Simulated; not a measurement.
# C₂H₄FNOSi: a spread of methods and bases, part 2 of 2

Gaussian basis; the settings change from run to run. Earlier steps stand in the parts before.

## 6. r2SCANh/cc-pVDZ

Options: charge -1, multiplicity 2, D3(BJ) dispersion, high accuracy.

Contents of in.yaml:

```yaml
crystal:
  periodic: [false, false, false]
  atoms:
    - {symbol: C, position_ang: [0.084232, -1.083189, -1.145845]}
    - {symbol: O, position_ang: [0.586712, -0.835974, 0.157184]}
    - {symbol: Si, position_ang: [0.081582, 0.261355, 1.215369]}
    - {symbol: F, position_ang: [-1.369165, -0.048255, 1.774460]}
    - {symbol: C, position_ang: [-0.080356, 1.892884, 0.352344]}
    - {symbol: N, position_ang: [-0.145765, 2.893706, -0.213161]}
    - {symbol: H, position_ang: [0.818180, -1.689659, -1.675349]}
    - {symbol: H, position_ang: [-0.067762, -0.148956, -1.694039]}
    - {symbol: H, position_ang: [-0.860421, -1.629014, -1.093014]}
    - {symbol: H, position_ang: [1.035861, 0.335804, 2.325052]}
basis:
  gaussian: {orbitals: cc-pVDZ}
total_charge: -1
magnetization: {spin_polarized: true, initial_magnetization: 1}
hamiltonian: {xc: {name: r2SCANh}, dispersion: d3bj}
accuracy: high
output: {forces: true}
```

Run with:

```
> dft run in.yaml --threads 4 --pin off --events-out ev --progress --plain --max-ram 10444MiB
```

The log of the run (excerpt; [...] marks lines left out):

```text
Warning: the engine holds no damping parameters fitted to this dispersion correction and functional, so the run takes those fitted to r2scanh beside the three-body term, which d3bj leaves out (hamiltonian.dispersion, under Limitations)
Functional definition: r2SCANh
  name "r2SCANh"
  cite "Bursch, Neugebauer, Ehlert & Grimme, J. Chem. Phys. 156, 134105 (2022) doi:10.1063/5.0086040"
  cite "Furness, Kaplan, Ning, Perdew & Sun, J. Phys. Chem. Lett. 11, 8208 (2020) doi:10.1021/acs.jpclett.0c02405"
  cite "Furness, Kaplan, Ning, Perdew & Sun, J. Phys. Chem. Lett. 11, 9248 (2020) doi:10.1021/acs.jpclett.0c03077"
  parent r2scan
[...]
2506 factors; integrals over basis functions are off by at most 7.0e-9 eV
[...]
mean field -16265.82182236 eV, -597.7579266016 hartree, gradient 2.5e-8 eV, S^2 0.755405; 3 other end points of the search recorded, 0 dependent functions left out
[...]
reference -16265.82182425 eV, -597.7579266712 hartree; 28, 27 occupied and 80, 81 virtual orbitals, 2506 factors
Total energy: -16265.88457862 eV, -597.7602328518 hartree
Atom 0 at     0.084232    -1.083189    -1.145845 Å, force     0.365385     0.545220     0.994890 eV/Å
Atom 1 at     0.586712    -0.835974     0.157184 Å, force     1.176167    -2.467380    -2.100712 eV/Å
Atom 2 at     0.081582     0.261355     1.215369 Å, force     1.542590     4.687141    -1.052398 eV/Å
Atom 3 at    -1.369165    -0.048255     1.774460 Å, force    -2.817810    -0.987481     1.746464 eV/Å
Atom 4 at    -0.080356     1.892884     0.352344 Å, force     0.345768    -6.229464     3.084030 eV/Å
Atom 5 at    -0.145765     2.893706    -0.213161 Å, force    -0.325141     5.424426    -2.972949 eV/Å
Atom 6 at     0.818180    -1.689659    -1.675349 Å, force     0.305916    -0.296331    -0.219156 eV/Å
Atom 7 at    -0.067762    -0.148956    -1.694039 Å, force    -0.114297     0.233418    -0.140216 eV/Å
Atom 8 at    -0.860421    -1.629014    -1.093014 Å, force    -0.508363    -0.195050    -0.033957 eV/Å
Atom 9 at     1.035861     0.335804     2.325052 Å, force     0.029784    -0.714499     0.694003 eV/Å
Dipole moment:     0.019839    -1.131563    -0.115828 e Å
```

Run time: 28 s. Hardware: 4 threads of Arm Neoverse V2, shared host; peak memory 0.87 GiB.

Largest force 6.960 eV/Å, ⟨S²⟩ 0.755.

## 7. BLYP/def2-TZVPD

in.yaml: that of step 6 with these lines changed.

```diff
@@ -14,7 +14,4 @@
 basis:
-  gaussian: {orbitals: cc-pVDZ}
-total_charge: -1
-magnetization: {spin_polarized: true, initial_magnetization: 1}
-hamiltonian: {xc: {name: r2SCANh}, dispersion: d3bj}
-accuracy: high
+  gaussian: {orbitals: def2-TZVPD}
+hamiltonian: {xc: {name: BLYP}}
 output: {forces: true}
```

The command is unchanged.

The log of the run (excerpt; [...] marks lines left out):

```text
Functional definition: BLYP
  name "BLYP"
  cite "Becke, Phys. Rev. A 38, 3098 (1988) doi:10.1103/PhysRevA.38.3098"
  cite "Lee, Yang & Parr, Phys. Rev. B 37, 785 (1988) doi:10.1103/PhysRevB.37.785"
[...]
1387 factors; their error is unknown
[...]
mean field -16275.32816665 eV, -598.1072783107 hartree, gradient 2.9e-5 eV, S^2 0.000000; 0 other end points of the search recorded, 0 dependent functions left out
[...]
reference -16275.32858742 eV, -598.1072937738 hartree; 27, 27 occupied and 243, 243 virtual orbitals, 1387 factors
Total energy: -16275.32858742 eV, -598.1072937738 hartree
Atom 0 at     0.084232    -1.083189    -1.145845 Å, force    -0.180699    -0.155660    -0.596124 eV/Å
Atom 1 at     0.586712    -0.835974     0.157184 Å, force     0.505757    -0.328919     0.291428 eV/Å
Atom 2 at     0.081582     0.261355     1.215369 Å, force     0.536216     0.507695     0.255553 eV/Å
Atom 3 at    -1.369165    -0.048255     1.774460 Å, force    -0.813083    -0.181730     0.351724 eV/Å
Atom 4 at    -0.080356     1.892884     0.352344 Å, force     0.072162    -1.007586     0.622025 eV/Å
Atom 5 at    -0.145765     2.893706    -0.213161 Å, force    -0.082021     1.269549    -0.711251 eV/Å
Atom 6 at     0.818180    -1.689659    -1.675349 Å, force     0.119390    -0.117891    -0.122707 eV/Å
Atom 7 at    -0.067762    -0.148956    -1.694039 Å, force    -0.032815     0.136866    -0.126502 eV/Å
Atom 8 at    -0.860421    -1.629014    -1.093014 Å, force    -0.174366    -0.109561    -0.021339 eV/Å
Atom 9 at     1.035861     0.335804     2.325052 Å, force     0.049458    -0.012763     0.057193 eV/Å
Dipole moment:     0.134734    -0.572017    -0.040975 e Å
```

It took 3.5 s on 4 threads of Arm Neoverse V2, shared host.

Largest force 1.458 eV/Å, dipole 2.83 D.

## 8. rPW86-PBE/cc-pVTZ-DK

Options: D4 dispersion.

in.yaml: that of step 7 with these lines changed.

```diff
@@ -14,4 +14,3 @@
 basis:
-  gaussian: {orbitals: def2-TZVPD}
-hamiltonian: {xc: {name: BLYP}}
-output: {forces: true}
+  gaussian: {orbitals: cc-pVTZ-DK}
+hamiltonian: {xc: {name: rPW86-PBE}, dispersion: d4}
```

The command is unchanged.

The log of the run:

```text
Functional definition: rPW86-PBE
  name "rPW86-PBE"
  cite "Murray, Lee & Langreth, J. Chem. Theory Comput. 5, 2754 (2009) doi:10.1021/ct900365q"
  cite "Perdew, Burke & Ernzerhof, Phys. Rev. Lett. 77, 3865 (1996) doi:10.1103/PhysRevLett.77.3865"
  parent pbe
  exchange = rpw86_x
  correlation = pbe_c
1330 factors; their error is unknown
mean field evaluation 1: about -16309.7617 eV, gradient 8.5e1 eV
mean field evaluation 2: about -16269.7283 eV, gradient 1.6e2 eV
mean field evaluation 4: about -16321.8419 eV, gradient 2.1e1 eV
mean field evaluation 8: about -16322.6899 eV, gradient 2.6e-1 eV
mean field evaluation 16: about -16322.6332 eV, gradient 5.7e-4 eV
mean field -16322.63316576 eV, -599.8457049636 hartree, gradient 4.8e-5 eV, S^2 0.000000; 0 other end points of the search recorded, 0 dependent functions left out
reference -16322.63327300 eV, -599.8457089046 hartree; 27, 27 occupied and 213, 213 virtual orbitals, 1330 factors
Total energy: -16322.87189902 eV, -599.8544782489 hartree
Relativity: scalar
```

Wall time 4.4 s (4 threads of Arm Neoverse V2, shared host).

## 9. HF/pcseg-2

This run has the search for lower states set to full.

in.yaml: that of step 8 with these lines changed.

```diff
@@ -14,3 +14,4 @@
 basis:
-  gaussian: {orbitals: cc-pVTZ-DK}
-hamiltonian: {xc: {name: rPW86-PBE}, dispersion: d4}
+  gaussian: {orbitals: pcseg-2}
+hamiltonian: {xc: {name: HF}}
+scf: {lower_state_search: full}
```

Launched as before.

The log of the run:

```text
Functional definition: HF
  name "HF"
  cite "Fock, Z. Phys. 61, 126 (1930) doi:10.1007/BF01340294"
  parent pbe
  exchange = exact_x
  correlation = 0
1591 factors; their error is unknown
mean field evaluation 1: about -16212.7691 eV, gradient 4.7e1 eV
mean field evaluation 2: about -16215.5089 eV, gradient 3.3e1 eV
mean field evaluation 4: about -16217.3685 eV, gradient 2.7e0 eV
mean field evaluation 8: about -16217.3826 eV, gradient 4.7e-2 eV
mean field -16217.74455420 eV, -595.9911195849 hartree, gradient 2.3e-5 eV, S^2 0.000000; 0 other end points of the search recorded, 0 dependent functions left out
reference -16217.74455420 eV, -595.9911195849 hartree; 27, 27 occupied and 213, 213 virtual orbitals, 1591 factors
Total energy: -16217.74455420 eV, -595.9911195849 hartree
```

Run time: 1.1 s. Hardware: 4 threads of Arm Neoverse V2, shared host.

## 10. wB97X/6-31G*

Options: charge +1, multiplicity 2, density fitting with cc-pVTZ-jkfit.

in.yaml: that of step 9 with these lines changed.

```diff
@@ -14,4 +14,6 @@
 basis:
-  gaussian: {orbitals: pcseg-2}
-hamiltonian: {xc: {name: HF}}
-scf: {lower_state_search: full}
+  gaussian: {orbitals: "6-31G*", fitting: {mean_field: cc-pVTZ-jkfit}}
+total_charge: 1
+magnetization: {spin_polarized: true, initial_magnetization: 1}
+hamiltonian: {xc: {name: wB97X}}
+output: {forces: true}
```

Same command.

The log of the run (excerpt; [...] marks lines left out):

```text
Functional definition: wB97X
  name "wB97X"
  cite "Chai & Head-Gordon, J. Chem. Phys. 128, 084106 (2008) doi:10.1063/1.2834918"
  cite "Becke, J. Chem. Phys. 107, 8554 (1997) doi:10.1063/1.475007"
[...]
  # The coefficients of nought are those of the uniform gas.
[...]
      + exact_x_lr(omega)
[...]
      + integral(e_c_pw_opposite_spin*poly(b97_u_opposite, 1, cos1, cos2, cos3, cos4))
636 factors; integrals over basis functions are off by at most 1.9e-1 eV
636 factors; integrals over basis functions are off by at most 3.1e-7 eV
[...]
mean field -16258.20039474 eV, -597.4778443025 hartree, gradient 2.5e-5 eV, S^2 0.755453; 6 other end points of the search recorded, 0 dependent functions left out
[...]
reference -16258.20036823 eV, -597.4778433285 hartree; 27, 26 occupied and 75, 76 virtual orbitals, 636 factors
Total energy: -16258.20036823 eV, -597.4778433285 hartree
Atom 0 at     0.084232    -1.083189    -1.145845 Å, force     2.103259    -0.299612     0.170445 eV/Å
Atom 1 at     0.586712    -0.835974     0.157184 Å, force     0.440464    -3.084081    -4.519919 eV/Å
Atom 2 at     0.081582     0.261355     1.215369 Å, force    -1.759314     4.896763     4.799643 eV/Å
Atom 3 at    -1.369165    -0.048255     1.774460 Å, force     0.161183    -0.597659    -0.546075 eV/Å
Atom 4 at    -0.080356     1.892884     0.352344 Å, force     0.457821    -1.947058     0.320670 eV/Å
Atom 5 at    -0.145765     2.893706    -0.213161 Å, force    -0.103702     1.128647    -0.599100 eV/Å
Atom 6 at     0.818180    -1.689659    -1.675349 Å, force     0.021318    -0.267754     0.178620 eV/Å
Atom 7 at    -0.067762    -0.148956    -1.694039 Å, force    -0.563427     0.573895     0.198015 eV/Å
Atom 8 at    -0.860421    -1.629014    -1.093014 Å, force    -0.862849    -0.127552     0.314615 eV/Å
Atom 9 at     1.035861     0.335804     2.325052 Å, force     0.105247    -0.275591    -0.316915 eV/Å
Dipole moment:     0.371891    -1.179527    -0.691011 e Å
```

Run time: 10 s. Hardware: 4 threads of Arm Neoverse V2, shared host.

Largest force 7.079 eV/Å, ⟨S²⟩ 0.755.

## 11. All runs side by side

```tsv
level	charge	multiplicity	geometry	functions	energy (eV)	time
RPBE/6-31++G**	0	1	relaxed	142	-16272.300	1.8 s
r2SCAN0/aug-pcseg-2	1	2	relaxed	372	-16258.834	1.9 min
PBE0-DH/cc-pVDZ	0	1	shaken	108	-16252.027	3.1 s
MP2/def2-TZVPD	-1	2	relaxed	270	-16246.940	2.1 min
r2SCANh/cc-pVDZ	-1	2	relaxed	108	-16265.885	28 s
BLYP/def2-TZVPD	0	1	relaxed	270	-16275.329	3.5 s
rPW86-PBE/cc-pVTZ-DK	0	1	relaxed	240	-16322.872	4.4 s
HF/pcseg-2	0	1	relaxed	240	-16217.745	1.1 s
wB97X/6-31G*	1	2	relaxed	102	-16258.200	10 s
```

## 12. Outcome

What follows sums up all 2 parts.

| quantity | value |
| --- | --- |
| runs | 9 |
| quickest | HF/pcseg-2, 1.1 s |
| slowest | MP2/def2-TZVPD, 2.1 min |
| spread of total energies, same state and geometry | 105.1 eV |
| dipole, same state and geometry | 2.78 to 2.83 D |

MP2/def2-TZVPD took 107 times as long as HF/pcseg-2. The jobs differ in tasks and options as well as level. The totals spread over 105 eV; they can't be compared across methods or bases. Some of these runs are scalar-relativistic and others not, which shifts the totals of all-electron atoms past neon by several eV an atom and more; core potentials, where a basis has them, take the core out of the total altogether. At the PBE0-D4/def2-TZVP geometry and in the same state, the sound runs without point charges leave forces up to 3.25 eV/Å (RPBE/6-31++G**).
